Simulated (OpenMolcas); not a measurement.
**Rh³⁺ among point charges: CASSCF and CASPT2 levels and susceptibility**

Aim: the splitting of the states of Rh³⁺ in the field of 8 point charges, its lowest levels with spin-orbit coupling and its magnetic susceptibility.

The numbers are computed with OpenMolcas 26.06 (state-averaged CASSCF and CASPT2, spin-orbit coupling by RASSI with atomic mean-field integrals), except any that are marked as measured or tabulated.

## 1. What is computed

| Quantity | Value |
| --- | --- |
| Species | Rh³⁺ (rhodium, Z = 45, 42 electrons) |
| Basis | ANO-RCC-VDZP [6s5p3d1f], 43 functions |
| Scalar Hamiltonian | DKH2, point nucleus |
| Inactive shells | 1s 2s 2p 3s 3p 3d 4s 4p |
| Active space | 6 electrons in 5 orbitals (4d) |
| Some configurations of this space | 4d6 |
| Orbitals | optimised for each spin and parity, averaged over all roots |

Outer shells as boxes (Hund's rule):

4d6
```
4d [↑↓][↑ ][↑ ][↑ ][↑ ]
```

The ion sits among 8 point charges of -1.2 e arranged as a cube (Oh), 2.42 Å from the ion.

The work runs as a chain of OpenMolcas steps in one folder; each step below is one input file. Labels, J, g values, rates, χT and fits are worked out afterwards by a script from the matrices that RASSI stores. The input lists half of the charges; inversion (Group=XYZ) makes the rest.

## 2. One- and two-electron integrals

a.inp reads:

```
&GATEWAY
Coord
1

Rh 0.0 0.0 0.0
Basis=ANO-RCC-VDZP
Group=XYZ
NoMove
AngMom=0.0 0.0 0.0
AMFI
XField
4 Angstrom 0
1.397188 1.397188 1.397188 -1.200000
1.397188 1.397188 -1.397188 -1.200000
1.397188 -1.397188 1.397188 -1.200000
1.397188 -1.397188 -1.397188 -1.200000
&SEWARD
```

Run with:

```bash
OMP_NUM_THREADS=1 MOLCAS_MEM=1689 MOLCAS_PROJECT=a pymolcas a.inp > a.log
```

What it wrote:

```text
Basis set label: RH.ANO-RCC...6S5P3D1F.

      Electronic valence basis set:
      ------------------
      Associated Effective Charge  45.000000 au
      Associated Actual Charge     45.000000 au
      Nuclear Model: Point charge

      Shell  nPrim  nBasis  Cartesian Spherical Contaminant
         s      21       6        X
         p      18       5        X
         d      13       3                 X
         f       6       1                 X
                  Relativistic Douglas-Kroll-Hess integrals:
                    - DKH order of Hamiltonian: 2
                    - DKH order of Properties : 0
                  Atomic mean-field integrals
```

## 3. CASSCF: quintets of even parity, 5 roots

a.inp reads:

```
&RASSCF
FileOrb=start.orb
Symmetry=1
Spin=5
nActEl=6 0 0
Inactive=9 9
Ras2=5 0
CIRoot=5 5 1
SDav=5
CIMx=300
Iter=120 100
PrWF=0.3
OrbListing=Nothing
MaxOrb=0
>>> COPY $Project.JobIph JOB001
```

start.orb holds the contracted functions of the basis, ordered by shell, or the orbitals of the step before.

What it wrote, shortened:

```text
[...]
      Number of active orbitals                  5
[...]
      Spin quantum number                      2.0
[...]
      Active orbitals                            5   0
[...]
      Number of CSFs                             5
      Number of root(s) required                 5
[...]
      Convergence after  8 iterations
[...]
      Natural orbitals and occupation numbers for root  1
      sym 1:   1.000000   1.000000   2.000000   1.000000   1.000000
      Natural orbitals and occupation numbers for root  2
      sym 1:   2.000000   1.000000   1.000000   1.000000   1.000000
      Natural orbitals and occupation numbers for root  3
      sym 1:   1.000000   1.000000   1.000000   2.000000   1.000000
::    RASSCF root number  1 Total energy:  -4784.82794809
::    RASSCF root number  2 Total energy:  -4784.82794809
::    RASSCF root number  3 Total energy:  -4784.81761481
::    RASSCF root number  4 Total energy:  -4784.81761481
::    RASSCF root number  5 Total energy:  -4784.81761481
```

## 4. CASSCF: triplets of even parity, 45 roots

a.inp reads:

```
&RASSCF
FileOrb=start.orb
Symmetry=1
Spin=3
nActEl=6 0 0
Inactive=9 9
Ras2=5 0
CIRoot=45 45 1
SDav=45
CIMx=300
Iter=120 100
PrWF=0.3
OrbListing=Nothing
MaxOrb=0
>>> COPY $Project.JobIph JOB002
```

What it wrote, shortened:

```text
[...]
      Number of active orbitals                  5
[...]
      Spin quantum number                      1.0
[...]
      Active orbitals                            5   0
[...]
      Number of CSFs                            45
      Number of root(s) required                45
[...]
      Convergence after  7 iterations
[...]
      Natural orbitals and occupation numbers for root  1
      sym 1:   1.685817   1.002605   1.832523   1.006480   0.472575
      Natural orbitals and occupation numbers for root  2
      sym 1:   0.469861   1.002222   1.695094   1.007219   1.825603
      Natural orbitals and occupation numbers for root  3
      sym 1:   0.471203   1.829192   1.690327   1.007122   1.002155
::    RASSCF root number  1 Total energy:  -4784.74349146
::    RASSCF root number  2 Total energy:  -4784.74349146
::    RASSCF root number  3 Total energy:  -4784.74349146
[...]
::    RASSCF root number 27 Total energy:  -4784.71332636
::    RASSCF root number 28 Total energy:  -4784.70810806
::    RASSCF root number 29 Total energy:  -4784.70810806
::    RASSCF root number 30 Total energy:  -4784.70810806
```

## 5. Reference wave functions, singlets of even parity, 50 roots

a.inp reads:

```
&RASSCF
FileOrb=start.orb
Symmetry=1
Spin=1
nActEl=6 0 0
Inactive=9 9
Ras2=5 0
CIRoot=50 50 1
SDav=50
CIMx=300
Iter=120 100
PrWF=0.3
OrbListing=Nothing
MaxOrb=0
>>> COPY $Project.JobIph JOB003
```

Run with:

```bash
OMP_NUM_THREADS=1 MOLCAS_MEM=1689 MOLCAS_PROJECT=a pymolcas a.inp > a.log
```

What it wrote, shortened:

```text
[...]
      Number of active orbitals                  5
[...]
      Spin quantum number                      0.0
[...]
      Active orbitals                            5   0
[...]
      Number of CSFs                            50
      Number of root(s) required                50
[...]
      Convergence after  7 iterations
[...]
      Natural orbitals and occupation numbers for root  1
      sym 1:   0.893862   1.096211   1.731803   0.631719   1.646404
      Natural orbitals and occupation numbers for root  2
      sym 1:   0.853999   0.651651   1.646404   1.116143   1.731803
      Natural orbitals and occupation numbers for root  3
      sym 1:   0.502579   1.797599   1.311479   0.641465   1.746878
::    RASSCF root number  1 Total energy:  -4784.70016917
::    RASSCF root number  2 Total energy:  -4784.70016917
::    RASSCF root number  3 Total energy:  -4784.69982074
[...]
::    RASSCF root number 27 Total energy:  -4784.64864196
::    RASSCF root number 28 Total energy:  -4784.64864196
::    RASSCF root number 29 Total energy:  -4784.62856560
::    RASSCF root number 30 Total energy:  -4784.62856560
```

## 6. RASSI: spin-orbit coupling between the states

a.inp reads:

```
&RASSI
NrOfJobIphs=3 5 45 50
1 2 3 4 5
1 2 3 4 5 6 7 8 9 10 11 12 13 14 15 16 17 18 19 20 21 22 23 24 25 26 27
28 29 30 31 32 33 34 35 36 37 38 39 40 41 42 43 44 45
1 2 3 4 5 6 7 8 9 10 11 12 13 14 15 16 17 18 19 20 21 22 23 24 25 26 27
28 29 30 31 32 33 34 35 36 37 38 39 40 41 42 43 44 45 46 47 48 49 50
IphNames
JOB001
JOB002
JOB003
EJob
SpinOrbit
DIPRint=1.0
SOCoupling=1000.0
Subsets=2
Property=9
'ANGMOM' 1 'ANGMOM' 2 'ANGMOM' 3 'MLTPL  1' 1 'MLTPL  1' 2 'MLTPL  1' 3
'AMFI' 1 'AMFI' 2 'AMFI' 3
SOProperty=3
'ANGMOM' 1 'ANGMOM' 2 'ANGMOM' 3
```

What it wrote, shortened:

```text
SPIN-FREE ENERGIES:
  (Shifted by EMIN (a.u.) =      -4784.8279480882)
 SF State       Relative EMIN(au)   Rel lowest level(eV)    D:o, cm**(-1)      L_eff
     1             0.0000000000        0.0000000000              0.0000         2.0
     2             0.0000000000        0.0000000000              0.0000         2.0
     3             0.0103332805        0.2811828870           2267.8929         2.0
     4             0.0103332805        0.2811828870           2267.8929         2.0
     5             0.0103332805        0.2811828870           2267.8929         2.0
     6             0.0844566233        2.2981817968          18536.0863         4.7
     7             0.0844566233        2.2981817968          18536.0863         4.7
     8             0.0844566233        2.2981817968          18536.0863         4.7
     9             0.0883184259        2.4032667995          19383.6540         5.0
    10             0.0883184259        2.4032667995          19383.6540         5.0
[...]
Eigenvalues of complex Hamiltonian:
   -----------------------------------
  (Shifted by EMIN (a.u.) =      -4784.8279480882)
 SO State       Relative EMIN(au)   Rel lowest level(eV)    D:o, cm**(-1)     J-value
     1            -0.0055594410        0.0000000000              0.0000         3.1
     2            -0.0050563239        0.0136905142            110.4214         3.6
     3            -0.0050563239        0.0136905142            110.4214         3.2
     4            -0.0050563239        0.0136905142            110.4214         2.1
     5            -0.0046002513        0.0261008817            210.5178         2.9
     6            -0.0046002513        0.0261008817            210.5178         3.1
     7            -0.0033421426        0.0603357638            486.6408         3.1
     8            -0.0033421426        0.0603357638            486.6408         2.8
     9            -0.0033421426        0.0603357638            486.6408         2.8
    10            -0.0008797238        0.1273415907           1027.0792         2.4
    11             0.0052662980        0.2945833660           2375.9751         2.6
[...]
```

These steps took 20 s in all on 1 thread of Arm Neoverse V2, shared host.

Spin-free states, with their symmetry labels:

| state | degeneracy | E (cm-1) | free-ion L (%) |
| --- | --- | --- | --- |
| 5E | 2 | 0 | D (100) |
| 5T2 | 3 | 2268 | D (100) |
| 3T1 | 3 | 18536 | H (84) |
| 3E | 2 | 19384 | H (98) |
| 3T2 | 3 | 20499 | H (86) |
| 3T1 | 3 | 20730 | H (68) |
| 3T1 | 3 | 22238 | H (36) |
| 3A2 | 1 | 22382 | F (100) |
| 3T2 | 3 | 23254 | F (81) |
| 3A1 | 1 | 23855 | G (100) |
| 3T1 | 3 | 24731 | F (49) |
| 3E | 2 | 24857 | G (96) |
| 3T1 | 3 | 25157 | G (45) |
| 3T2 | 3 | 26302 | G (94) |
| 1E | 2 | 28044 | I (93) |
| 1T2 | 3 | 28121 | I (82) |
| 1A2 | 1 | 28952 | I (100) |
| 1T2 | 3 | 29725 | G (51) |
| 1A1 | 1 | 29833 | I (63) |
| 1T1 | 3 | 29994 | I (70) |
| 1T2 | 3 | 31024 | I (69) |
| 3E | 2 | 31216 | D (98) |
| 1E | 2 | 32000 | G (94) |
| 3T2 | 3 | 32066 | D (99) |

With spin-orbit coupling:

```csv
E (cm-1),Degeneracy,Label,2S+1
0.0,1,A1,5
110.4,3,T1,5
210.5,2,E,5
486.6,3,T2,5
1027,1,A2,5
2376,3,T2,5
3093,3,T1,5
3397,2,E,5
4016,3,T2,5
4327,3,T1,5
4562,1,A1,5
18755,3,T2,3
18896,1,A1,3
19047,3,T1,3
19143,2,E,3
19827,3,T2,3
20046,3,T1,3
20379,3,T2,3
20434,2,E,3
20651,2,E,3
20698,1,A2,3
20974,3,T2,3
21400,3,T1,3
21472,3,T1,3
```

The table of states holds 24 of 43 computed; the rest, higher up, is left out.

Powder χT (cm³ K/mol): 0.13 at 2 K, 0.33 at 5 K, 0.66 at 10 K, 1.31 at 20 K, 2.99 at 50 K, 4.11 at 100 K, 4.47 at 150 K, 4.63 at 200 K, 4.72 at 250 K, 4.77 at 300 K.

Orbitals of the lowest block (energies include the constant potential of the surroundings):

| shell | space | energy (hartree) | mean occupation | ⟨r²⟩ (bohr²) |
| --- | --- | --- | --- | --- |
| 1s | inactive | -856.6553 | 2.000 | 0.00140 |
| 2s | inactive | -126.5520 | 2.000 | 0.0236 |
| 2p | inactive | -113.1596 | 6.000 | 0.0187 |
| 3s | inactive | -23.2802 | 2.000 | 0.173 |
| 3p | inactive | -18.7496 | 6.000 | 0.175 |
| 3d | inactive | -11.4850 | 10.000 | 0.163 |
| 4s | inactive | -2.9379 | 2.000 | 1.09 |
| 4p | inactive | -1.5450 | 6.000 | 1.31 |
| 4d | RAS2 |  | 6.000 | 2.24 |

(Part 1 of 2 ends here.)
